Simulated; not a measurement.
# Trans-NiH2(PH3)2 (NiP₂H₈): a spread of methods and bases

Aim: run trans-NiH2(PH3)2 (NiP₂H₈) under a spread of inputs, and see what each costs and gives.

Computed with an electronic-structure code, Gaussian basis. Level: the settings change from run to run.

16 further runs of the same task are left out: 16 that didn't finish.

### Step 1. The geometry

An earlier PBE-D4/def2-SVP relaxation fixed the geometry.

11 atoms, charge 0, spin multiplicity 1.

Atoms are counted from 1 here; the program's logs count them from 0.

Bond lengths: Ni1–H2 1.509 Å, Ni1–P3 2.091 Å, Ni1–H7 1.526 Å, Ni1–P8 2.091 Å, P3–H4 1.436 Å, P3–H5 1.436 Å, P3–H6 1.437 Å, P8–H9 1.436 Å, P8–H10 1.436 Å, P8–H11 1.437 Å. Angles: H2–Ni1–P3 94.0°, H2–Ni1–H7 180.0°, H2–Ni1–P8 94.0°, P3–Ni1–H7 86.0°, P3–Ni1–P8 172.1°, H7–Ni1–P8 86.0°, Ni1–P3–H4 118.0°, Ni1–P3–H5 117.7°, Ni1–P3–H6 125.7°, H4–P3–H5 96.4°, H4–P3–H6 96.5°, H5–P3–H6 96.5°, Ni1–P8–H9 118.0°, Ni1–P8–H10 117.7°, Ni1–P8–H11 125.7°, H9–P8–H10 96.4°, H9–P8–H11 96.5°, H10–P8–H11 96.5°.

### Step 2. wB97X-V/STO-3G

This run has charge +1, multiplicity 2, density fitting with def2-universal-jkfit.

File in.yaml:

```yaml
crystal:
  periodic: [false, false, false]
  atoms:
    - {symbol: Ni, position_ang: [0.169966, 0.000378, -0.000946]}
    - {symbol: H, position_ang: [1.678880, 0.003530, 0.005195]}
    - {symbol: P, position_ang: [0.021043, 2.085713, 0.020086]}
    - {symbol: H, position_ang: [-0.728955, 2.696974, 1.080559]}
    - {symbol: H, position_ang: [-0.685277, 2.716030, -1.059201]}
    - {symbol: H, position_ang: [1.124596, 3.005745, 0.050785]}
    - {symbol: H, position_ang: [-1.356234, -0.002992, -0.007934]}
    - {symbol: P, position_ang: [0.029940, -2.085566, -0.019365]}
    - {symbol: H, position_ang: [-0.703448, -2.702684, -1.088083]}
    - {symbol: H, position_ang: [-0.688109, -2.716015, 1.052048]}
    - {symbol: H, position_ang: [1.137577, -3.001102, -0.033143]}
basis:
  gaussian: {orbitals: STO-3G, fitting: {mean_field: def2-universal-jkfit}}
total_charge: 1
magnetization: {spin_polarized: true, initial_magnetization: 1}
hamiltonian: {xc: {name: wB97X-V}}
scf: {omitted_lower_state_checks: [starts]}
output: {forces: true}
```

Started as:

```console
$ dft run in.yaml --threads 2 --pin off --events-out ev --progress --plain --max-ram 4352MiB
```

What it wrote:

```text
Functional definition: wB97X-V
  name "wB97X-V"
  cite "Mardirossian & Head-Gordon, Phys. Chem. Chem. Phys. 16, 9904 (2014) doi:10.1039/C3CP54374A"
  cite "Becke, J. Chem. Phys. 107, 8554 (1997) doi:10.1063/1.475007"
  cite "Vydrov & Van Voorhis, J. Chem. Phys. 133, 244103 (2010) doi:10.1063/1.3521275"
  parameter omega = 0.3/bohr
  parameter cx = 0.167
  parameter cx1 = 0.603
  parameter cx2 = 1.194
  parameter css0 = 0.556
  parameter css1 = -0.257
  parameter cos0 = 1.219
  parameter cos1 = -1.850
  parameter b = 6.0
  parameter c = 0.01
  exchange = spin_sum(e_x_unif_sr(omega)*poly(b97_u_x, 1 - cx, cx1, cx2)) + cx*exact_x_sr(omega) + exact_x_lr(omega)
  correlation = spin_sum(e_c_pw_same_spin*poly(b97_u_same, css0, css1))
      + integral(e_c_pw_opposite_spin*poly(b97_u_opposite, cos0, cos1)) + vv10(b, c)
these checks for a lower state are left out or cut short: starts
664 factors; integrals over basis functions are off by at most 1.5e-2 eV
664 factors; integrals over basis functions are off by at most 3.0e-7 eV
mean field evaluation 1: about -58876.8371 eV, gradient 2.3e2 eV
mean field evaluation 2: about -58823.5527 eV, gradient 8.5e1 eV
mean field evaluation 4: about -58410.9687 eV, gradient 1.8e2 eV
mean field evaluation 8: about -59064.0376 eV, gradient 9.9e0 eV
mean field evaluation 16: about -59066.7262 eV, gradient 2.4e-3 eV
mean field -59066.72615356 eV, -2170.6621492782 hartree, gradient 2.6e-7 eV, S^2 1.765608; 0 other end points of the search recorded, 0 dependent functions left out
the calculation of the forces begins
reference -59066.72615241 eV, -2170.6621492360 hartree; 33, 32 occupied and 11, 12 virtual orbitals, 664 factors
Total energy: -59066.72615241 eV, -2170.6621492360 hartree
Atom 0 at     0.169966     0.000378    -0.000946 Å, force     0.286251     0.000448    -0.002612 eV/Å
Atom 1 at     1.678880     0.003530     0.005195 Å, force    -1.150955    -0.002287    -0.008612 eV/Å
Atom 2 at     0.021043     2.085713     0.020086 Å, force    -0.626485     5.754161     0.040723 eV/Å
Atom 3 at    -0.728955     2.696974     1.080559 Å, force     0.462459    -0.846902    -0.646661 eV/Å
Atom 4 at    -0.685277     2.716030    -1.059201 Å, force     0.436958    -0.845811     0.651483 eV/Å
Atom 5 at     1.124596     3.005745     0.050785 Å, force    -0.500393    -1.355296    -0.024888 eV/Å
Atom 6 at    -1.356234    -0.002992    -0.007934 Å, force     1.307832     0.003528     0.001746 eV/Å
Atom 7 at     0.029940    -2.085566    -0.019365 Å, force    -0.602258    -5.757888    -0.026380 eV/Å
Atom 8 at    -0.703448    -2.702684    -1.088083 Å, force     0.450775     0.852894     0.649533 eV/Å
Atom 9 at    -0.688109    -2.716015     1.052048 Å, force     0.442339     0.843791    -0.648721 eV/Å
Atom 10 at     1.137577    -3.001102    -0.033143 Å, force    -0.506523     1.353362     0.014389 eV/Å
Dipole moment:    -0.143504    -0.000288     0.001173 e Å
Checks for a lower state left out: starts
```

It took 11 s on 2 threads of Intel Xeon 6975P-C, shared host.

Largest force 5.789 eV/Å, ⟨S²⟩ 1.766. The spin excess of 1.02 shows a contaminated determinant.

### Step 3. SVWN5/def2-SVPD

in.yaml: that of step 2 with these lines changed.

```diff
@@ -15,7 +15,4 @@
 basis:
-  gaussian: {orbitals: STO-3G, fitting: {mean_field: def2-universal-jkfit}}
-total_charge: 1
-magnetization: {spin_polarized: true, initial_magnetization: 1}
-hamiltonian: {xc: {name: wB97X-V}}
+  gaussian: {orbitals: def2-SVPD}
+hamiltonian: {xc: {name: SVWN5}}
 scf: {omitted_lower_state_checks: [starts]}
-output: {forces: true}
```

The command is unchanged.

What it wrote:

```text
Functional definition: SVWN5
  name "SVWN5"
  cite "Dirac, Proc. Camb. Phil. Soc. 26, 376 (1930) doi:10.1017/S0305004100016108"
  cite "Slater, Phys. Rev. 81, 385 (1951) doi:10.1103/PhysRev.81.385"
  cite "Vosko, Wilk & Nusair, Can. J. Phys. 58, 1200 (1980) doi:10.1139/p80-159"
  exchange = slater_x
  correlation = vwn5_c
these checks for a lower state are left out or cut short: starts
1371 factors; their error is unknown
mean field evaluation 1: about -59592.1845 eV, gradient 5.9e1 eV
mean field evaluation 2: about -58881.6301 eV, gradient 3.9e2 eV
mean field evaluation 4: about -59592.8833 eV, gradient 6.4e1 eV
mean field evaluation 8: about -59592.8795 eV, gradient 6.4e1 eV
mean field evaluation 16: about -59598.7259 eV, gradient 6.7e-5 eV
mean field -59598.72587664 eV, -2190.2127784991 hartree, gradient 6.7e-5 eV, S^2 0.000000; 0 other end points of the search recorded, 0 dependent functions left out
reference -59598.72593594 eV, -2190.2127806785 hartree; 33, 33 occupied and 113, 113 virtual orbitals, 1371 factors
Total energy: -59598.72593594 eV, -2190.2127806785 hartree
Checks for a lower state left out: starts
```

It took 1 s on 2 threads of Intel Xeon 6975P-C, shared host.

### Step 4. B3LYP/def2-TZVP

This run has multiplicity 3, restricted open-shell orbitals, D4 dispersion.

in.yaml: that of step 3 with these lines changed.

```diff
@@ -15,4 +15,5 @@
 basis:
-  gaussian: {orbitals: def2-SVPD}
-hamiltonian: {xc: {name: SVWN5}}
+  gaussian: {orbitals: def2-TZVP}
+magnetization: {spin_polarized: false, initial_magnetization: 2}
+hamiltonian: {xc: {name: B3LYP}, dispersion: d4}
 scf: {omitted_lower_state_checks: [starts]}
```

Launched as before.

What it wrote:

```text
Functional definition: B3LYP
  name "B3LYP"
  cite "Stephens, Devlin, Chabalowski & Frisch, J. Phys. Chem. 98, 11623 (1994) doi:10.1021/j100096a001"
  cite "Becke, Phys. Rev. A 38, 3098 (1988) doi:10.1103/PhysRevA.38.3098"
  cite "Lee, Yang & Parr, Phys. Rev. B 37, 785 (1988) doi:10.1103/PhysRevB.37.785"
  cite "Vosko, Wilk & Nusair, Can. J. Phys. 58, 1200 (1980) doi:10.1139/p80-159"
  parameter a0 = 0.2
  parameter ax = 0.72
  parameter ac = 0.81
  exchange = (1 - a0 - ax)*slater_x + ax*b88_x + a0*exact_x
  correlation = (1 - ac)*vwn_rpa_c + ac*lyp_c
these checks for a lower state are left out or cut short: starts
1428 factors; their error is unknown
mean field evaluation 1: about -59736.8335 eV, gradient 1.1e2 eV
mean field evaluation 2: about -58999.7362 eV, gradient 4.9e2 eV
mean field evaluation 4: about -59748.0854 eV, gradient 3.7e1 eV
mean field evaluation 8: about -59751.5413 eV, gradient 1.4e1 eV
mean field evaluation 16: about -59751.8707 eV, gradient 1.4e0 eV
mean field evaluation 32: about -59751.9594 eV, gradient 4.4e-5 eV
mean field -59751.95937288 eV, -2195.8440056208 hartree, gradient 2.7e-6 eV, S^2 2.000000; 0 other end points of the search recorded, 0 dependent functions left out
reference -59751.95969424 eV, -2195.8440174304 hartree; 34, 32 occupied and 133, 135 virtual orbitals, 1428 factors
Total energy: -59752.38272433 eV, -2195.8595634995 hartree
Checks for a lower state left out: starts
```

It took 13 s on 2 threads of Intel Xeon 6975P-C, shared host; peak memory 0.92 GiB.

### Step 5. revPBE0/aug-cc-pVDZ

Options: atoms shaken by 0.03 Å, D3(BJ) dispersion, relativity set to scalar.

File in.yaml:

```yaml
crystal:
  periodic: [false, false, false]
  atoms:
    - {symbol: Ni, position_ang: [0.162727, 0.002547, 0.029863]}
    - {symbol: H, position_ang: [1.694042, 0.075900, -0.007238]}
    - {symbol: P, position_ang: [0.005654, 2.094135, -0.001615]}
    - {symbol: H, position_ang: [-0.726047, 2.723176, 1.129244]}
    - {symbol: H, position_ang: [-0.681313, 2.714265, -1.059759]}
    - {symbol: H, position_ang: [1.086683, 2.931433, -0.005116]}
    - {symbol: H, position_ang: [-1.421746, -0.023145, -0.066385]}
    - {symbol: P, position_ang: [0.025929, -2.028936, -0.037514]}
    - {symbol: H, position_ang: [-0.704286, -2.732577, -1.038362]}
    - {symbol: H, position_ang: [-0.731069, -2.701612, 1.039369]}
    - {symbol: H, position_ang: [1.142244, -3.065853, -0.038328]}
basis:
  gaussian: {orbitals: aug-cc-pVDZ}
hamiltonian: {xc: {name: revPBE0}, dispersion: d3bj, pseudopotentials: {relativity: scalar}}
```

The command is unchanged.

What it wrote:

```text
Functional definition: revPBE0
  name "revPBE0"
  cite "Zhang & Yang, Phys. Rev. Lett. 80, 890 (1998) doi:10.1103/PhysRevLett.80.890"
  cite "Adamo & Barone, J. Chem. Phys. 110, 6158 (1999) doi:10.1063/1.478522"
  cite "Perdew, Burke & Ernzerhof, Phys. Rev. Lett. 77, 3865 (1996) doi:10.1103/PhysRevLett.77.3865"
  parameter a = 0.25
  parameter kappa = 1.245
  parameter beta = 0.06672455060314922
  exchange = (1 - a)*pbe_x(kappa = kappa, mu = beta*pi^2/3) + a*exact_x
  correlation = pbe_c(beta = beta)
1913 factors; their error is unknown
mean field evaluation 1: about -60043.7985 eV, gradient 9.6e1 eV
mean field evaluation 2: about -59258.6134 eV, gradient 4.7e2 eV
mean field evaluation 4: about -60043.5790 eV, gradient 1.0e2 eV
mean field evaluation 8: about -60055.1837 eV, gradient 2.9e0 eV
mean field evaluation 16: about -60055.4162 eV, gradient 7.4e-4 eV
mean field -60055.41616349 eV, -2206.9958369853 hartree, gradient 8.4e-5 eV, S^2 0.000000; 0 other end points of the search recorded, 0 dependent functions left out
reference -60055.41625955 eV, -2206.9958405152 hartree; 33, 33 occupied and 152, 152 virtual orbitals, 1913 factors
Total energy: -60055.99677939 eV, -2207.0171742259 hartree
Relativity: scalar
```

Wall time 3.7 s (2 threads of Intel Xeon 6975P-C, shared host).

### Step 6. B2PLYP/6-31G*

Options: unrestricted orbitals, atoms shaken by 0.15 Å, relativity set to scalar, the search for lower states set to off.

File in.yaml:

```yaml
crystal:
  periodic: [false, false, false]
  atoms:
    - {symbol: Ni, position_ang: [0.430570, -0.034561, 0.019284]}
    - {symbol: H, position_ang: [1.562881, -0.003795, 0.000053]}
    - {symbol: P, position_ang: [0.294354, 2.223172, 0.267422]}
    - {symbol: H, position_ang: [-1.072536, 2.867844, 0.778229]}
    - {symbol: H, position_ang: [-0.636358, 2.565107, -0.807952]}
    - {symbol: H, position_ang: [1.111501, 2.990604, 0.108058]}
    - {symbol: H, position_ang: [-1.134266, 0.171247, -0.266086]}
    - {symbol: P, position_ang: [-0.169321, -1.871440, 0.179826]}
    - {symbol: H, position_ang: [-0.584542, -2.545377, -0.993498]}
    - {symbol: H, position_ang: [-0.804441, -2.756416, 1.199366]}
    - {symbol: H, position_ang: [1.171897, -3.040072, -0.126774]}
basis:
  gaussian: {orbitals: "6-31G*"}
magnetization: {spin_polarized: true, initial_magnetization: 0}
hamiltonian: {xc: {name: B2PLYP}, pseudopotentials: {relativity: scalar}}
scf: {lower_state_search: off}
```

Same command.

What it wrote:

```text
Functional definition: B2PLYP
  name "B2PLYP"
  cite "Grimme, J. Chem. Phys. 124, 034108 (2006) doi:10.1063/1.2148954"
  cite "Becke, Phys. Rev. A 38, 3098 (1988) doi:10.1103/PhysRevA.38.3098"
  cite "Lee, Yang & Parr, Phys. Rev. B 37, 785 (1988) doi:10.1103/PhysRevB.37.785"
  parameter a = 0.53
  parameter c = 0.27
  exchange = (1 - a)*b88_x + a*exact_x
  correlation = (1 - c)*lyp_c + c*(mp2_os + mp2_ss)
these checks for a lower state are left out or cut short: stability, starts, cluster_reference, orbital_swaps, neighbouring_geometries, increment
921 factors; integrals over basis functions are off by at most 7.1e-4 eV
mean field evaluation 1: about -60012.1087 eV, gradient 6.0e1 eV
mean field evaluation 2: about -60012.1528 eV, gradient 6.0e1 eV
mean field evaluation 4: about -60021.3656 eV, gradient 3.1e1 eV
mean field evaluation 8: about -60024.6364 eV, gradient 6.1e-1 eV
mean field evaluation 16: about -60024.6427 eV, gradient 7.5e-3 eV
mean field -60024.64269192 eV, -2205.8649327639 hartree, gradient 3.8e-6 eV, S^2 0.000000; 0 other end points of the search recorded, 0 dependent functions left out
15 core orbitals not correlated: weight in the atoms' cores, before any rotation towards them, 1.000 or more for the frozen orbitals, at most 0.000 for the correlated occupied ones
reference -60024.64288251 eV, -2205.8649397681 hartree; 18, 18 occupied and 57, 57 virtual orbitals, 921 factors
second order -26.65536761 eV of doubles, -0.00000000 eV of singles
Total energy: -60031.83983177 eV, -2206.1294227750 hartree
Relativity: scalar
Checks for a lower state left out: stability, starts, cluster_reference, orbital_swaps, neighbouring_geometries, increment
```

It took 2.1 s on 2 threads of Intel Xeon 6975P-C, shared host.

⟨S²⟩ 0.000.

### Step 7. CAM-B3LYP/STO-3G

Options: D3(BJ) dispersion.

File in.yaml:

```yaml
crystal:
  periodic: [false, false, false]
  atoms:
    - {symbol: Ni, position_ang: [0.169966, 0.000378, -0.000946]}
    - {symbol: H, position_ang: [1.678880, 0.003530, 0.005195]}
    - {symbol: P, position_ang: [0.021043, 2.085713, 0.020086]}
    - {symbol: H, position_ang: [-0.728955, 2.696974, 1.080559]}
    - {symbol: H, position_ang: [-0.685277, 2.716030, -1.059201]}
    - {symbol: H, position_ang: [1.124596, 3.005745, 0.050785]}
    - {symbol: H, position_ang: [-1.356234, -0.002992, -0.007934]}
    - {symbol: P, position_ang: [0.029940, -2.085566, -0.019365]}
    - {symbol: H, position_ang: [-0.703448, -2.702684, -1.088083]}
    - {symbol: H, position_ang: [-0.688109, -2.716015, 1.052048]}
    - {symbol: H, position_ang: [1.137577, -3.001102, -0.033143]}
basis:
  gaussian: {orbitals: STO-3G}
hamiltonian: {xc: {name: CAM-B3LYP}, dispersion: d3bj}
output: {forces: true}
```

Launched as before.

What it wrote:

```text
Functional definition: CAM-B3LYP
  name "CAM-B3LYP"
  cite "Yanai, Tew & Handy, Chem. Phys. Lett. 393, 51 (2004) doi:10.1016/j.cplett.2004.06.011"
  cite "Iikura, Tsuneda, Yanai & Hirao, J. Chem. Phys. 115, 3540 (2001) doi:10.1063/1.1383587"
  cite "Becke, Phys. Rev. A 38, 3098 (1988) doi:10.1103/PhysRevA.38.3098"
  cite "Lee, Yang & Parr, Phys. Rev. B 37, 785 (1988) doi:10.1103/PhysRevB.37.785"
  cite "Vosko, Wilk & Nusair, Can. J. Phys. 58, 1200 (1980) doi:10.1139/p80-159"
  parameter alpha = 0.19
  parameter beta = 0.46
  parameter omega = 0.33/bohr
  parameter ac = 0.81
  # Exact exchange under (alpha + beta erf(omega r))/r, Becke's under what is left of 1/r.
  exchange = (1 - alpha - beta)*b88_x + beta*b88_x_sr(omega) + alpha*exact_x + beta*exact_x_lr(omega)
  correlation = (1 - ac)*vwn5_c + ac*lyp_c
471 factors; integrals over basis functions are off by at most 2.1e-3 eV
209 factors; integrals over basis functions are off by at most 3.0e-6 eV
mean field evaluation 1: about -58582.7037 eV, gradient 2.9e2 eV
mean field evaluation 2: about -58715.9322 eV, gradient 1.8e2 eV
mean field evaluation 4: about -59061.5989 eV, gradient 6.2e1 eV
mean field evaluation 8: about -59073.9383 eV, gradient 6.6e0 eV
mean field evaluation 16: about -59074.0742 eV, gradient 7.8e-3 eV
mean field evaluation 32: about -59074.0742 eV, gradient 5.3e-5 eV
mean field -59074.07420628 eV, -2170.9321852352 hartree, gradient 5.3e-5 eV, S^2 0.000000; 2 other end points of the search recorded, 0 dependent functions left out
the calculation of the forces begins
reference -59074.07431052 eV, -2170.9321890658 hartree; 33, 33 occupied and 11, 11 virtual orbitals, 471 factors
Total energy: -59074.31018174 eV, -2170.9408571732 hartree
Atom 0 at     0.169966     0.000378    -0.000946 Å, force     0.689783     0.001208     0.003532 eV/Å
Atom 1 at     1.678880     0.003530     0.005195 Å, force    -1.185025    -0.002320    -0.009218 eV/Å
Atom 2 at     0.021043     2.085713     0.020086 Å, force    -0.604095     3.274173     0.008577 eV/Å
Atom 3 at    -0.728955     2.696974     1.080559 Å, force     0.451714    -0.336753    -0.781028 eV/Å
Atom 4 at    -0.685277     2.716030    -1.059201 Å, force     0.421242    -0.324147     0.797207 eV/Å
Atom 5 at     1.124596     3.005745     0.050785 Å, force    -0.720811    -1.151115    -0.028068 eV/Å
Atom 6 at    -1.356234    -0.002992    -0.007934 Å, force     1.392861     0.003686     0.002762 eV/Å
Atom 7 at     0.029940    -2.085566    -0.019365 Å, force    -0.590602    -3.277747     0.000202 eV/Å
Atom 8 at    -0.703448    -2.702684    -1.088083 Å, force     0.440852     0.340996     0.784783 eV/Å
Atom 9 at    -0.688109    -2.716015     1.052048 Å, force     0.430221     0.323749    -0.793477 eV/Å
Atom 10 at     1.137577    -3.001102    -0.033143 Å, force    -0.726140     1.148271     0.014728 eV/Å
Dipole moment:    -0.077367    -0.000111     0.001606 e Å
```

It took 1.1 s on 2 threads of Intel Xeon 6975P-C, shared host.

Largest force 3.331 eV/Å, dipole 0.37 D.

### Step 8. The runs in one table

| level | charge | multiplicity | geometry | functions | energy (eV) | time |
| --- | --- | --- | --- | --- | --- | --- |
| wB97X-V/STO-3G | 1 | 2 | relaxed | 44 | -59066.726 | 11 s |
| SVWN5/def2-SVPD | 0 | 1 | relaxed | 146 | -59598.726 | 1 s |
| B3LYP/def2-TZVP | 0 | 3 | relaxed | 167 | -59752.383 | 13 s |
| revPBE0/aug-cc-pVDZ | 0 | 1 | shaken | 185 | -60055.997 | 3.7 s |
| B2PLYP/6-31G* | 0 | 1 | shaken | 90 | -60031.840 | 2.1 s |
| CAM-B3LYP/STO-3G | 0 | 1 | relaxed | 44 | -59074.310 | 1.1 s |

### Step 9. Results

```
                                         quantity                  value
                                             runs                      6
                                         quickest   SVWN5/def2-SVPD, 1 s
                                          slowest  B3LYP/def2-TZVP, 13 s
spread of total energies, same state and geometry               524.4 eV
```

What this shows: B3LYP/def2-TZVP took 13 times as long as SVWN5/def2-SVPD. The jobs differ in tasks and options as well as level. The totals spread over 524 eV; they can't be compared across methods or bases. At the PBE-D4/def2-SVP geometry and in the same state, runs without warnings or point charges leave forces up to 3.33 eV/Å (CAM-B3LYP/STO-3G).
